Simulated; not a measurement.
# Se: a listed cell, distorted in several ways, part 2 of 2

A set of self-consistent runs on Se under moves of single atoms, further strains and shifts, distortions that keep the symmetry, other functionals, to map its energy surface near the listed cell.

DFT PBE, scalar-relativistic, plane waves, PAW. The steps go on from the part before.

## Step 6: Another functional, on a distorted cell: r2SCAN

What differs from the listed cell: strain xx, yy, zz, yz, xz, xy = +4.7, +4.7, +4.7, +0.0, +0.0, +0.0 %.

Contents of input.yaml:

```yaml
crystal:
  lattice:
    - [0.0, 3.2715930402, 3.2715930402]
    - [3.2715930402, 0.0, 3.2715930402]
    - [3.2715930402, 3.2715930402, 0.0]
  atoms:
    - { symbol: Se, position: [0.5, 0.5, 0.5] }
    - { symbol: Se, position: [0.75, 0.75, 0.75] }
basis:
  ecutwfc: 500
kpoints:
  mp_grid: { grid: [12, 12, 12] }
hamiltonian:
  xc: r2scan
scf:
  occupations: { method: gaussian, width: 0.1 }
output:
  forces: true
  stress: true
  eigenvalues: true
```

Launch:

```console
$ dft run input.yaml --threads 1 --pin off --max-ram 1331MiB --backend cpu --events-out ev --progress --plain --runs-dir out
```

The program printed (excerpt; [...] marks lines left out):

```text
Warning: RAYON_NUM_THREADS=1 ignored (pool sized by the plan → 1); use --threads N
[...]
Pseudopotentials: kind: paw
Pseudopotential: Se, paw, valence charge 16, recommended cutoff 500 eV (meta_gga), Se.paw
Functional definition: r2SCAN
[...]
Crystal: 2 atoms, lattice volume = 70.034 Å³
Basis set: ecut = 500 eV, 1807 PW (Γ), exchange–correlation on 144×144×144 points (64 copies of the dense FFT grid, shifted against one another)
Bands: 20, of which v1, the nominal top of the filled ones, is band 16 counted from 1 (15 counted from 0)
Symmetry: 48 space group operations
Space group: Fd-3m (ITA 227), of the structure as read, at distance tolerance 4.1e-5 Å
k-points: 72 of 1728
[...]
SCF iter   1: F=—  HF=-10954.811125 eV  |F-HF|=—  |Δ(HF+E_count)|=         —  Δρ=1.16e-3  dr2=4.84e-4  dr2_τ=1.57e-3  ethr=1.77e-3  ⟨swp⟩=5.2  Hψ=6474  notcnv=0
[...]
SCF iter   6: F=-10954.810801 eV  HF=-10954.810801 eV  |F-HF|=1.64e-11  |Δ(HF+E_count)|=   3.06e-8  Δρ=4.12e-7  dr2=1.95e-10  dr2_τ=3.68e-12  ethr=4.25e-11  ⟨swp⟩=2.0  Hψ=4758  notcnv=0
[...]
SCF converged after 6 iterations
Free energy (F): -10954.810801 eV
[...]
E sigma→0 (E₀):  -10954.806678 eV
Entropy (-TS):   -0.008245 eV (-4.122 meV/atom)
Fermi energy:    4.248235 eV
[...]
--- Forces (eV/Å), atoms counted from 1 ---
  atom   1  Se    -0.00000000     0.00000000    -0.00000000
  atom   2  Se    -0.00000000    -0.00000000    -0.00000000
[...]
--- Stress (GPa, compression-positive) ---
       -3.910031      -0.000000      -0.000000
       -0.000000      -3.910031       0.000000
        0.000000       0.000000      -3.910031
  P = ⅓ Tr σ = -3.9100 GPa (-39.100 kbar)
--- Band table (eV; the first three rows and the last of 72) ---
  k-point 0: bands = ["-45.0721", "-45.0721", "-45.0721", "-45.0681", "-45.0681", "-45.0591", "-45.0591", "-45.0570", "-45.0570", "-45.0570", "-11.0247", "-6.5645", "1.0177", "1.0177", "1.0177", "3.6078", "3.6078", "3.6078", "9.0096", "12.5857"]
[...]
```

Wall time 8.8 s (1 thread of an x86-64 CPU, shared host); peak memory 0.66 GiB.

## Step 7: A change within a subgroup

Against the listed cell: strain xx, yy, zz, yz, xz, xy = +0.5, +0.5, +0.5, -6.0, -6.0, -6.0 %; atoms moved by 0.25 Å root mean square, at most 0.25 Å.

Contents of input.yaml:

```yaml
crystal:
  lattice:
    - [-0.3750679884, 2.953629153, 2.953629153]
    - [2.953629153, -0.3750679884, 2.953629153]
    - [2.953629153, 2.953629153, -0.3750679884]
  atoms:
    - { symbol: Se, position: [0.4769101755, 0.4769101755, 0.4769101755] }
    - { symbol: Se, position: [0.7730898245, 0.7730898245, 0.7730898245] }
basis:
  ecutwfc: 420
kpoints:
  mp_grid: { grid: [12, 12, 12] }
hamiltonian:
  xc: pbe
scf:
  occupations: { method: gaussian, width: 0.1 }
output:
  forces: true
  stress: true
  eigenvalues: true
  populations: true
```

Launch:

```console
$ dft run input.yaml --threads 1 --pin off --max-ram 1331MiB --backend cpu --events-out ev --progress --plain --runs-dir out
```

The program printed (excerpt; [...] marks lines left out):

```text
Warning: RAYON_NUM_THREADS=1 ignored (pool sized by the plan → 1); use --threads N
[...]
[... 3 set-up lines as earlier in the session ...]
[...]
Crystal: 2 atoms, lattice volume = 61.298 Å³
Basis set: ecut = 420 eV, 1187 PW (Γ), exchange–correlation on 60×60×60 points (8 copies of the dense FFT grid, shifted against one another)
Bands: 20, of which v1, the nominal top of the filled ones, is band 16 counted from 1 (15 counted from 0)
Symmetry: 12 space group operations
Space group: R-3m (ITA 166), of the structure as read, at distance tolerance 3.9e-5 Å
k-points: 189 of 1728
[...]
SCF iter   1: F=—  HF=-10936.958974 eV  |F-HF|=—  |Δ(HF+E_count)|=         —  Δρ=3.31e-3  dr2=8.38e-3  ethr=1.77e-3  ⟨swp⟩=5.2  Hψ=17162  notcnv=0
[...]
SCF iter   6: F=-10936.956464 eV  HF=-10936.956464 eV  |F-HF|=2.58e-8  |Δ(HF+E_count)|=   5.31e-8  Δρ=4.92e-6  dr2=2.61e-8  ethr=3.13e-10  ⟨swp⟩=5.1  Hψ=16889  notcnv=0
[...]
SCF converged after 6 iterations
Free energy (F): -10936.956464 eV
[...]
E sigma→0 (E₀):  -10936.950372 eV
Entropy (-TS):   -0.012184 eV (-6.092 meV/atom)
Fermi energy:    5.948683 eV
[...]
--- Forces (eV/Å), atoms counted from 1 ---
  atom   1  Se     0.17140623     0.17140623     0.17140623
  atom   2  Se    -0.17140623    -0.17140623    -0.17140623
[...]
--- Stress (GPa, compression-positive) ---
       -0.841280       2.102861       2.102861
        2.102861      -0.841280       2.102861
        2.102861       2.102861      -0.841280
  P = ⅓ Tr σ = -0.8413 GPa (-8.413 kbar)
--- Band table (eV; the first three rows and the last of 189) ---
  k-point 0: bands = ["-42.5897", "-42.5897", "-42.5775", "-42.5775", "-42.5318", "-42.5318", "-42.5242", "-42.5242", "-42.5220", "-42.4987", "-9.2189", "-4.4430", "2.1811", "2.1811", "3.8280", "5.2839", "5.5728", "5.5728", "10.6346", "13.7351"]
[...]
--- Löwdin populations: 2 sites ---
  site symbol       q [e]
     0     Se     15.9636
     1     Se     15.9636
  spilling = 0.002276 (of n_electrons = 32.000000)
```

It took 11 s on 1 thread of an x86-64 CPU, shared host; peak memory 0.5 GiB.

Per atom:

```csv
atom,Löwdin electrons
Se1,15.96
Se2,15.96
```

Sizes of the forces (eV/Å): Se1 0.30, Se2 0.30.

## Step 8: A distortion of lower symmetry

The change: strain xx, yy, zz, yz, xz, xy = +8.1, -0.9, -0.9, -4.4, +3.4, +3.4 %; atoms moved by 0.25 Å root mean square, at most 0.25 Å.

Contents of input.yaml:

```yaml
crystal:
  lattice:
    - [0.2094754715, 2.9571297875, 2.9571297875]
    - [3.4819124146, -0.0340061643, 3.2006114233]
    - [3.4819124146, 3.2006114233, -0.0340061643]
  atoms:
    - { symbol: Se, position: [0.456479388, 0.4891025128, 0.4891025128] }
    - { symbol: Se, position: [0.793520612, 0.7608974872, 0.7608974872] }
basis:
  ecutwfc: 420
kpoints:
  mp_grid: { grid: [12, 10, 10] }
hamiltonian:
  xc: pbe
scf:
  occupations: { method: gaussian, width: 0.1 }
output:
  forces: true
  stress: true
  eigenvalues: true
```

Launch:

```console
$ dft run input.yaml --threads 1 --pin off --max-ram 1331MiB --backend cpu --events-out ev --progress --plain --runs-dir out
```

The program printed (excerpt; [...] marks lines left out):

```text
Warning: RAYON_NUM_THREADS=1 ignored (pool sized by the plan → 1); use --threads N
[...]
[... 3 set-up lines as earlier in the session ...]
[...]
Crystal: 2 atoms, lattice volume = 64.465 Å³
Basis set: ecut = 420 eV, 1247 PW (Γ), exchange–correlation on 60×64×64 points (8 copies of the dense FFT grid, shifted against one another)
Bands: 20, of which v1, the nominal top of the filled ones, is band 16 counted from 1 (15 counted from 0)
Symmetry: 4 space group operations
Space group: C2/m (ITA 12), of the structure as read, at distance tolerance 4.0e-5 Å
k-points: 337 of 1200
[...]
SCF iter   1: F=—  HF=-10937.538705 eV  |F-HF|=—  |Δ(HF+E_count)|=         —  Δρ=2.07e-3  dr2=4.02e-3  ethr=1.77e-3  ⟨swp⟩=5.2  Hψ=31438  notcnv=0
[...]
SCF iter   7: F=-10937.539359 eV  HF=-10937.539359 eV  |F-HF|=2.34e-8  |Δ(HF+E_count)|=   9.26e-8  Δρ=4.68e-6  dr2=9.89e-9  ethr=3.13e-10  ⟨swp⟩=5.3  Hψ=30626  notcnv=0
[...]
SCF converged after 7 iterations
Free energy (F): -10937.539359 eV
[...]
E sigma→0 (E₀):  -10937.537807 eV
Entropy (-TS):   -0.003104 eV (-1.552 meV/atom)
Fermi energy:    5.129128 eV
[...]
--- Forces (eV/Å), atoms counted from 1 ---
  atom   1  Se     0.63072443    -0.01559866    -0.01559866
  atom   2  Se    -0.63072443     0.01559866     0.01559866
[...]
--- Stress (GPa, compression-positive) ---
        0.002377       1.402525       1.402525
        1.402524       1.070663       0.172740
        1.402524       0.172740       1.070663
  P = ⅓ Tr σ = 0.7146 GPa (7.146 kbar)
--- Band table (eV; the first three rows and the last of 337) ---
  k-point 0: bands = ["-43.1935", "-43.1454", "-43.1357", "-43.1238", "-43.0504", "-43.0319", "-42.9733", "-42.9717", "-42.9632", "-42.9465", "-10.1465", "-4.6275", "0.3104", "2.0397", "3.1943", "4.1148", "4.4807", "6.7325", "9.6910", "12.7596"]
[...]
```

Wall time 18 s (1 thread of an x86-64 CPU, shared host); peak memory 0.63 GiB.

Sizes of the forces (eV/Å): Se1 0.63, Se2 0.63.

## Step 9: A change within the space group

Against the listed cell: strain xx, yy, zz, yz, xz, xy = +2.3, +2.3, +2.3, +0.0, +0.0, +0.0 %.

Contents of input.yaml:

```yaml
crystal:
  lattice:
    - [0.0, 3.1987048277, 3.1987048277]
    - [3.1987048277, 0.0, 3.1987048277]
    - [3.1987048277, 3.1987048277, 0.0]
  atoms:
    - { symbol: Se, position: [0.5, 0.5, 0.5] }
    - { symbol: Se, position: [0.75, 0.75, 0.75] }
basis:
  ecutwfc: 420
kpoints:
  mp_grid: { grid: [12, 12, 12] }
hamiltonian:
  xc: pbe
scf:
  occupations: { method: gaussian, width: 0.1 }
output:
  forces: true
  stress: true
  eigenvalues: true
```

Launch:

```console
$ dft run input.yaml --threads 1 --pin off --max-ram 1331MiB --backend cpu --events-out ev --progress --plain --runs-dir out
```

The program printed (excerpt; [...] marks lines left out):

```text
Warning: RAYON_NUM_THREADS=1 ignored (pool sized by the plan → 1); use --threads N
[...]
[... 3 set-up lines as earlier in the session ...]
[...]
Crystal: 2 atoms, lattice volume = 65.456 Å³
Basis set: ecut = 420 eV, 1243 PW (Γ), exchange–correlation on 64×64×64 points (8 copies of the dense FFT grid, shifted against one another)
Bands: 20, of which v1, the nominal top of the filled ones, is band 16 counted from 1 (15 counted from 0)
[... 1 set-up line as earlier in the session ...]
Space group: Fd-3m (ITA 227), of the structure as read, at distance tolerance 4.0e-5 Å
k-points: 72 of 1728
[...]
SCF iter   1: F=—  HF=-10937.138511 eV  |F-HF|=—  |Δ(HF+E_count)|=         —  Δρ=1.10e-3  dr2=6.72e-4  ethr=1.77e-3  ⟨swp⟩=5.3  Hψ=6430  notcnv=0
[...]
SCF iter   6: F=-10937.138644 eV  HF=-10937.138644 eV  |F-HF|=4.37e-11  |Δ(HF+E_count)|=   1.05e-8  Δρ=3.94e-7  dr2=1.02e-10  ethr=4.00e-11  ⟨swp⟩=2.3  Hψ=4807  notcnv=0
[...]
SCF converged after 6 iterations
Free energy (F): -10937.138644 eV
[...]
E sigma→0 (E₀):  -10937.134505 eV
Entropy (-TS):   -0.008278 eV (-4.139 meV/atom)
Fermi energy:    5.249779 eV
[...]
--- Forces (eV/Å), atoms counted from 1 ---
  atom   1  Se     0.00000000     0.00000000     0.00000000
  atom   2  Se    -0.00000000     0.00000000     0.00000000
[...]
--- Stress (GPa, compression-positive) ---
       -1.104291      -0.000000       0.000000
       -0.000000      -1.104291      -0.000000
        0.000000       0.000000      -1.104291
  P = ⅓ Tr σ = -1.1043 GPa (-11.043 kbar)
--- Band table (eV; the first three rows and the last of 72) ---
  k-point 0: bands = ["-43.2163", "-43.2163", "-43.2163", "-43.2123", "-43.2123", "-43.2019", "-43.2019", "-43.1990", "-43.1990", "-43.1990", "-9.7774", "-5.0824", "1.9831", "1.9831", "1.9831", "4.5563", "4.5563", "4.5563", "9.6846", "12.9934"]
[...]
```

Run time: 3.8 s. Hardware: 1 thread of an x86-64 CPU, shared host; peak memory 0.43 GiB.

## Step 10: All points side by side

What follows sums up all 2 parts.

| step | case | energy (meV/atom) | pressure (GPa) | largest force (eV/Å) | gap on the mesh (eV) |
| --- | --- | --- | --- | --- | --- |
| 2 | one atom moved | +0.0 | 1.6 | 0.75 | 0.00 |
| 3 | a distortion that keeps the symmetry | +19.0* | -1.6 | 0.00 | 0.00 |
| 4 | a distortion that keeps the symmetry | +77.6* | 6.3 | 0.00 | 0.00 |
| 5 | a distortion that keeps the symmetry | +22.0* | 2.3 | 0.00 | 0.00 |
| 6 | another functional, on a distorted cell: r2SCAN | n/a | -3.9 | 0.00 | 0.00 |
| 7 | a change within a subgroup | +106.4* | -0.8 | 0.30 | 0.00 |
| 8 | a distortion of lower symmetry | -187.3* | 0.7 | 0.63 | 0.00 |
| 9 | a change within the space group | +14.4* | -1.1 | 0.00 | 0.00 |

Energies are counted from step 2, with the smearing taken to zero; a star marks another k mesh, which can shift energies by itself, so starred rows don't rank against the others. Other atoms or functionals have another zero of energy (n/a). A gap of 0.00 means none on the mesh at this level.

In words: Among the distorted cells of the listed formula and level the largest force, 0.75 eV/Å, comes in step 2, shared by 2 atoms. The distorted cells of the listed formula and level show no gap on the mesh. The final runs have no spin polarisation, so no magnetic state was tried and one may lie lower.
